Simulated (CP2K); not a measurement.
# C7H9N (3,4-Dimethylpyridine), step by step

Wanted: a geometry optimisation (AM1), then the harmonic vibrations of C7H9N (3,4-Dimethylpyridine). 

The results are computed with CP2K 2026.2.

2 further runs of the same task are left out: 1 that didn't finish, 1 set aside as unsound or not needed.

**What was measured.**

From CRC Handbook of Chemistry and Physics, for the gas at 298.15 K: heat of formation 16.4 kcal/mol.

The results are compared with them further down.

## (1) The molecule

C7H9N: 17 atoms, total charge 0, spin state singlet. SMILES: `Cc1ccncc1C`. The coordinates come from a GFN2-xTB relaxation. The run starts from this shape.

Some bond lengths: C1–C2 1.496 Å, C2–C3 1.389 Å, C3–C4 1.385 Å, C4–N5 1.321 Å, N5–C6 1.321 Å, C2–C7 1.399 Å, C6–C7 1.390 Å, C7–C8 1.496 Å, C1–H9 1.090 Å, C1–H10 1.087 Å, C1–H11 1.089 Å, C3–H12 1.080 Å, C4–H13 1.082 Å, C6–H14 1.083 Å, C8–H15 1.087 Å, C8–H16 1.090 Å. Some angles: C1–C2–C3 121.1°, C1–C2–C7 121.0°, C3–C2–C7 117.9°, C2–C3–C4 119.3°, C3–C4–N5 123.1°, C4–N5–C6 117.7°, N5–C6–C7 124.4°, C2–C7–C6 117.6°, C2–C7–C8 121.5°, C6–C7–C8 121.0°.

## (2) A structure relaxation at AM1 (run 1)

The input, molecule.inp:

```
&GLOBAL
  PROJECT_NAME molecule
  RUN_TYPE GEO_OPT
  PRINT_LEVEL LOW
&END GLOBAL

&MOTION
  &GEO_OPT
    OPTIMIZER BFGS
    MAX_ITER 100
    MAX_FORCE 1.0E-04
    RMS_FORCE 6.7E-05
  &END GEO_OPT
  &PRINT
    &TRAJECTORY
      &EACH
        GEO_OPT 1
      &END EACH
    &END TRAJECTORY
    &FORCES ON
      &EACH
        GEO_OPT 1
      &END EACH
    &END FORCES
    &RESTART OFF
    &END RESTART
    &RESTART_HISTORY OFF
    &END RESTART_HISTORY
  &END PRINT
&END MOTION

&FORCE_EVAL
  METHOD QS
  &DFT
    &QS
      METHOD AM1
      EPS_DEFAULT 1.0E-10
      &SE
        &COULOMB
          CUTOFF [angstrom] 50
          RC_RANGE [angstrom] 0
        &END COULOMB
        &EXCHANGE
          CUTOFF [angstrom] 50
          RC_RANGE [angstrom] 0
        &END EXCHANGE
      &END SE
    &END QS
    &POISSON
      PERIODIC NONE
      POISSON_SOLVER ANALYTIC
    &END POISSON
    &SCF
      SCF_GUESS ATOMIC
      EPS_SCF 1.0E-07
      MAX_SCF 80
      ADDED_MOS 4
      &DIAGONALIZATION
        ALGORITHM STANDARD
      &END DIAGONALIZATION
      &MIXING
        METHOD DIRECT_P_MIXING
        ALPHA 0.4
      &END MIXING
    &END SCF
    &PRINT
      &MOMENTS
        PERIODIC F
        REFERENCE COM
        MAX_MOMENT 1
      &END MOMENTS
      &MULLIKEN OFF
      &END MULLIKEN
      &HIRSHFELD OFF
      &END HIRSHFELD
    &END PRINT
  &END DFT
  &SUBSYS
    &CELL
      ABC 13.1 12.9 11.1
      PERIODIC NONE
    &END CELL
    &COORD
      UNIT bohr
      C      1.5046566    -3.3519206     0.2660734
      C      1.0352676    -0.6110429    -0.2405243
      C      2.8893535     0.9056135    -1.3147014
      C      2.3807715     3.4350875    -1.7508690
      N      0.1930733     4.5025182    -1.1939479
      C     -1.5722332     3.0645689    -0.1695462
      C     -1.2836532     0.5085442     0.3589724
      C     -3.3847452    -0.9820151     1.5214374
      H      1.3754561    -3.7394467     2.2850757
      H      3.3695518    -3.9079158    -0.3915513
      H      0.0935414    -4.5118156    -0.6832305
      H      4.7079692     0.1206968    -1.8070128
      H      3.7811341     4.6696644    -2.5856745
      H     -3.3351398     4.0144586     0.2565681
      H     -4.9983256     0.2267482     1.9139146
      H     -3.9873410    -2.4895819     0.2530721
      H     -2.7693369    -1.8541804     3.2819441
    &END COORD
    &TOPOLOGY
      &CENTER_COORDINATES
      &END CENTER_COORDINATES
    &END TOPOLOGY
  &END SUBSYS
&END FORCE_EVAL
```

The run is started by

```console
$ OMP_NUM_THREADS=1 cp2k.psmp molecule.inp > molecule.out
```

Log:

```text
CP2K| version string:                                       CP2K version 2026.2
[...]
 GLOBAL| Method name                                                        CP2K
[...]
 GLOBAL| Run type                                                        GEO_OPT
[...]
                             - Atoms:                                         17
[...]
                             - Spherical basis functions:                     41
[...]
 Number of electrons:                                                         42
[...]
     1 P_Mix/Diag. 0.40E+00    0.0     0.81934920       -31.6242040819 -3.16E+01
[...]
  *** SCF run converged in    22 steps ***
[...]
 ENERGY| Total FORCE_EVAL ( QS ) energy [hartree]            -45.085385903425774
[...]
 OPT| Step number                                                              0
[...]
 OPT| Total energy [hartree]                                      -45.0853859034
[...]
 OPT| Step number                                                             10
[...]
 OPT| Total energy [hartree]                                      -45.0940373493
[...]
 OPT| Step number                                                             11
[...]
 OPT| Total energy [hartree]                                      -45.0940375234
[...]
 ***                    GEOMETRY OPTIMIZATION COMPLETED                      ***
[...]
    13 DIIS/Diag.  0.54E-07    0.0     0.00000004       -45.0940375234 -1.56E-13
  *** SCF run converged in    13 steps ***
  Core-core repulsion energy [eV]:                           4309.19887584864500
  Core Hamiltonian energy [eV]:                             -1889.80810504329611
  Two-electron integral energy [eV]:                        -7292.92387099102507
  Electronic energy [eV]:                                   -5536.27004053880864
  Total energy [eV]:                                        -1227.07116469016410
  Atomic reference energy [eV]:                              1227.79393311583385
  Heat of formation [kcal/mol]:                                16.66743717210402
[...]
 SE_DIPOLE| Moment [Debye]         -0.13586224       2.41436590      -0.55137606
 SE_DIPOLE| Derivative [a.u.]       0.00000000       0.00000000       0.00000000
 ENERGY| Total FORCE_EVAL ( QS ) energy [hartree]            -45.094037523362275
[...]
```

Run time: 1.1 s. Hardware: 1 thread of Arm Neoverse N1, shared host; peak memory 0.14 GiB.

Step by step:

| step | energy from the first frame kept (eV) | largest force (eV/Å) |
| --- | --- | --- |
| 1 | 0.0000 | 0.6794 |
| 2 | -0.0124 | 0.2536 |
| 3 | -0.0137 | 0.0979 |
| 4 | -0.0141 | 0.0311 |
| 5 | -0.0141 | 0.0437 |
| 6 | -0.0143 | 0.0107 |
| 7 | -0.0143 | 0.0091 |
| 8 | -0.0144 | 0.0214 |
| 9 | -0.0145 | 0.0182 |
| 10 | -0.0145 | 0.0102 |
| 11 | -0.0145 | 0.0048 |
| 12 | -0.0145 | 0.0048 |

After the run. Some bond lengths: C1–C2 1.480 Å, C2–C3 1.400 Å, C3–C4 1.405 Å, C4–N5 1.347 Å, N5–C6 1.345 Å, C2–C7 1.407 Å, C6–C7 1.411 Å, C7–C8 1.477 Å, C1–H9 1.120 Å, C1–H10 1.117 Å, C1–H11 1.119 Å, C3–H12 1.098 Å, C4–H13 1.104 Å, C6–H14 1.105 Å, C8–H15 1.118 Å, C8–H16 1.120 Å. Some angles: C1–C2–C3 120.8°, C1–C2–C7 120.8°, C3–C2–C7 118.4°, C2–C3–C4 119.0°, C3–C4–N5 123.4°, C4–N5–C6 117.2°, N5–C6–C7 124.0°, C2–C7–C6 118.0°, C2–C7–C8 121.3°, C6–C7–C8 120.7°.

## (3) The harmonic vibrations at AM1 (run 2)

The input, molecule.xyz:

```xyz
17

C      7.416315     4.641854     5.508145
C      7.174704     6.076866     5.241036
C      8.169807     6.877018     4.666560
C      7.899107     8.235144     4.431472
N      6.722648     8.820153     4.729908
C      5.772786     8.043794     5.281463
C      5.939579     6.670256     5.559889
C      4.844671     5.886436     6.166826
H      7.343469     4.437676     6.606567
H      8.428175     4.326366     5.154553
H      6.646228     4.017188     4.988577
H      9.147732     6.453096     4.402886
H      8.662188     8.893740     3.979962
H      4.818227     8.548963     5.516204
H      3.957796     6.529387     6.388170
H      4.524298     5.067440     5.473696
H      5.188275     5.414627     7.122261
```

The input, run.py:

```python
import numpy as np
from ase.io import read
from ase.calculators.cp2k import CP2K
from ase.vibrations import Vibrations
from ase.thermochemistry import IdealGasThermo

atoms = read("molecule.xyz")
atoms.set_cell([13.2, 12.9, 11.1])
atoms.center()
template = """
&FORCE_EVAL
 METHOD QUICKSTEP
 &DFT
  &QS
   METHOD AM1
   EPS_DEFAULT 1.0E-10
   &SE
    &COULOMB
     CUTOFF [angstrom] 50
     RC_RANGE [angstrom] 0
    &END COULOMB
    &EXCHANGE
     CUTOFF [angstrom] 50
     RC_RANGE [angstrom] 0
    &END EXCHANGE
   &END SE
  &END QS
  &POISSON
   PERIODIC NONE
   POISSON_SOLVER ANALYTIC
  &END POISSON
  &SCF
   SCF_GUESS ATOMIC
   EPS_SCF 1.0E-08
   MAX_SCF 80
   ADDED_MOS 4
   &DIAGONALIZATION
    ALGORITHM STANDARD
   &END DIAGONALIZATION
   &MIXING
    METHOD DIRECT_P_MIXING
    ALPHA 0.4
   &END MIXING
  &END SCF
  &PRINT
   &MOMENTS
    PERIODIC F
    REFERENCE COM
    MAX_MOMENT 1
   &END MOMENTS
   &MULLIKEN OFF
   &END MULLIKEN
   &HIRSHFELD OFF
   &END HIRSHFELD
  &END PRINT
 &END DFT
 &SUBSYS
 &END SUBSYS
&END FORCE_EVAL
"""
cp2k = CP2K(command="cp2k.psmp -s", label="job", inp=template, basis_set=None, basis_set_file=None, potential_file=None, pseudo_potential=None, xc=None, cutoff=None, max_scf=None, charge=None, uks=False,
            force_eval_method=None, print_level="LOW", poisson_solver=None, stress_tensor=False)
atoms.calc = cp2k
energy = atoms.get_potential_energy()
print(f"energy {energy:.6f} eV")
vib = Vibrations(atoms, delta=0.01)
vib.run()
vib.summary()
modes = vib.get_energies()[-45:]
thermo = IdealGasThermo(vib_energies=modes, potentialenergy=energy, atoms=atoms, geometry="nonlinear", symmetrynumber=1, spin=0, ignore_imag_modes=True)
thermo.get_gibbs_energy(temperature=298.15, pressure=101325.0)
```

The run is started by

```console
$ OMP_NUM_THREADS=1 python run.py
```

Log:

```text
energy -1227.071165 eV
---------------------
  #    meV     cm^-1
---------------------
  0    0.8i      6.4i
  1    0.6i      5.0i
  2    0.2i      1.9i
  3    0.0i      0.0i
  4    0.0       0.0
  5    0.0       0.1
  6    4.5      36.1
  7   16.0     128.7
  8   19.3     155.4
  9   30.8     248.0
 10   36.9     297.8
 11   53.0     427.8
 12   53.7     433.4
 13   66.4     535.8
 14   69.0     556.9
 15   80.2     647.2
 16   87.0     701.7
 17  106.9     862.0
 18  115.9     934.9
 19  116.8     941.7
 20  117.0     943.5
 21  121.5     979.6
 22  128.7    1038.2
 23  130.7    1053.9
 24  131.6    1061.6
 25  134.5    1084.5
 26  145.7    1175.4
[... 11 lines of this table left out ...]
 38  195.2    1574.7
 39  208.2    1678.9
 40  218.8    1764.5
 41  220.7    1779.7
 42  376.5    3036.4
 43  377.0    3040.4
 44  378.6    3053.8
 45  378.9    3056.0
 46  389.7    3142.9
 47  389.9    3144.7
 48  389.9    3145.2
 49  390.8    3151.6
 50  397.0    3202.1
---------------------
Zero-point energy: 3.971 eV
Enthalpy components at T = 298.15 K:
===============================
Enthalpy components at T = 298.15 K:
===============================
E_pot              -1227.071 eV
E_ZPE                  3.971 eV
Cv_trans (0->T)        0.039 eV
Cv_rot (0->T)          0.039 eV
Cv_vib (0->T)          0.130 eV
-------------------------------
U                  -1222.893 eV
===============================
(C_v -> C_p)           0.026 eV
-------------------------------
H                  -1222.868 eV
===============================

Entropy components at T = 298.15 K and P = 101325.0 Pa:
=================================================
{"":15s}{"S":13s}     {"T*S:13s}
S_trans (1 bar)    0.0017324 eV/K        0.517 eV
S_rot              0.0012111 eV/K        0.361 eV
S_elec             0.0000000 eV/K        0.000 eV
S_vib              0.0008206 eV/K        0.245 eV
S (1 bar -> P)    -0.0000011 eV/K       -0.000 eV
-------------------------------------------------
S                  0.0037630 eV/K        1.122 eV
=================================================

Free energy components at T = 298.15 K and P = 101325.0 Pa:
=======================
    H      -1222.868 eV
 -T*S         -1.122 eV
-----------------------
    G      -1223.990 eV
=======================
```

job.out, cut to the lines that bear on the results:

```text
CP2K| version string:                                       CP2K version 2026.2
[...]
 GLOBAL| Method name                                                        CP2K
[...]
 GLOBAL| Run type                                                   ENERGY_FORCE
[...]
 *** WARNING in qs_kind_types.F:2264 :: Information provided in the input ***
[... 103 lines left out ...]
  Total energy [eV]:                                        -1227.07116468928780
[...]
  *** SCF run converged in    25 steps ***
[...]
 SE_DIPOLE| Moment [Debye]         -0.13249711       2.41626159      -0.55169852
[... 53 lines left out ...]
  Heat of formation [kcal/mol]:                                16.73371441617808
[...]
     1 P_Mix/Diag. 0.40E+00    0.0     0.01912919       -45.0922418745 -4.51E+01
[...]
    21 DIIS/Diag.  0.16E-07    0.0     0.00000001       -45.0939471632  8.53E-
```

It took 10 s on 1 thread of Arm Neoverse N1, shared host; peak memory 0.14 GiB.

## (4) What came out

| quantity | value |
| --- | --- |
| run 1, AM1: total energy at the end | -45.09404 Eh |
| run 1, AM1: dipole moment | 2.48 D |
| run 1, AM1: heat of formation | 16.7 kcal/mol |
| run 2, AM1: total energy | -45.09403 Eh |
| run 2, AM1: lowest harmonic wavenumber | 36 cm⁻¹ |
| run 2, AM1: highest harmonic wavenumber | 3202 cm⁻¹ |
| run 2, AM1: zero-point energy | 383.1 kJ/mol |
| run 2, AM1: ideal-gas entropy at 298.15 K (symmetry number 1 as used) | 86.8 cal/(mol K) |

**Reading.** The optimisation (run 1, AM1) took 11 steps. The measured heat of formation at 298 K is 16.4 kcal/mol (CRC Handbook of Chemistry and Physics); the method is off by +0.2 kcal/mol. All 45 modes (run 2, AM1) are real, so the shape is a minimum at this level.
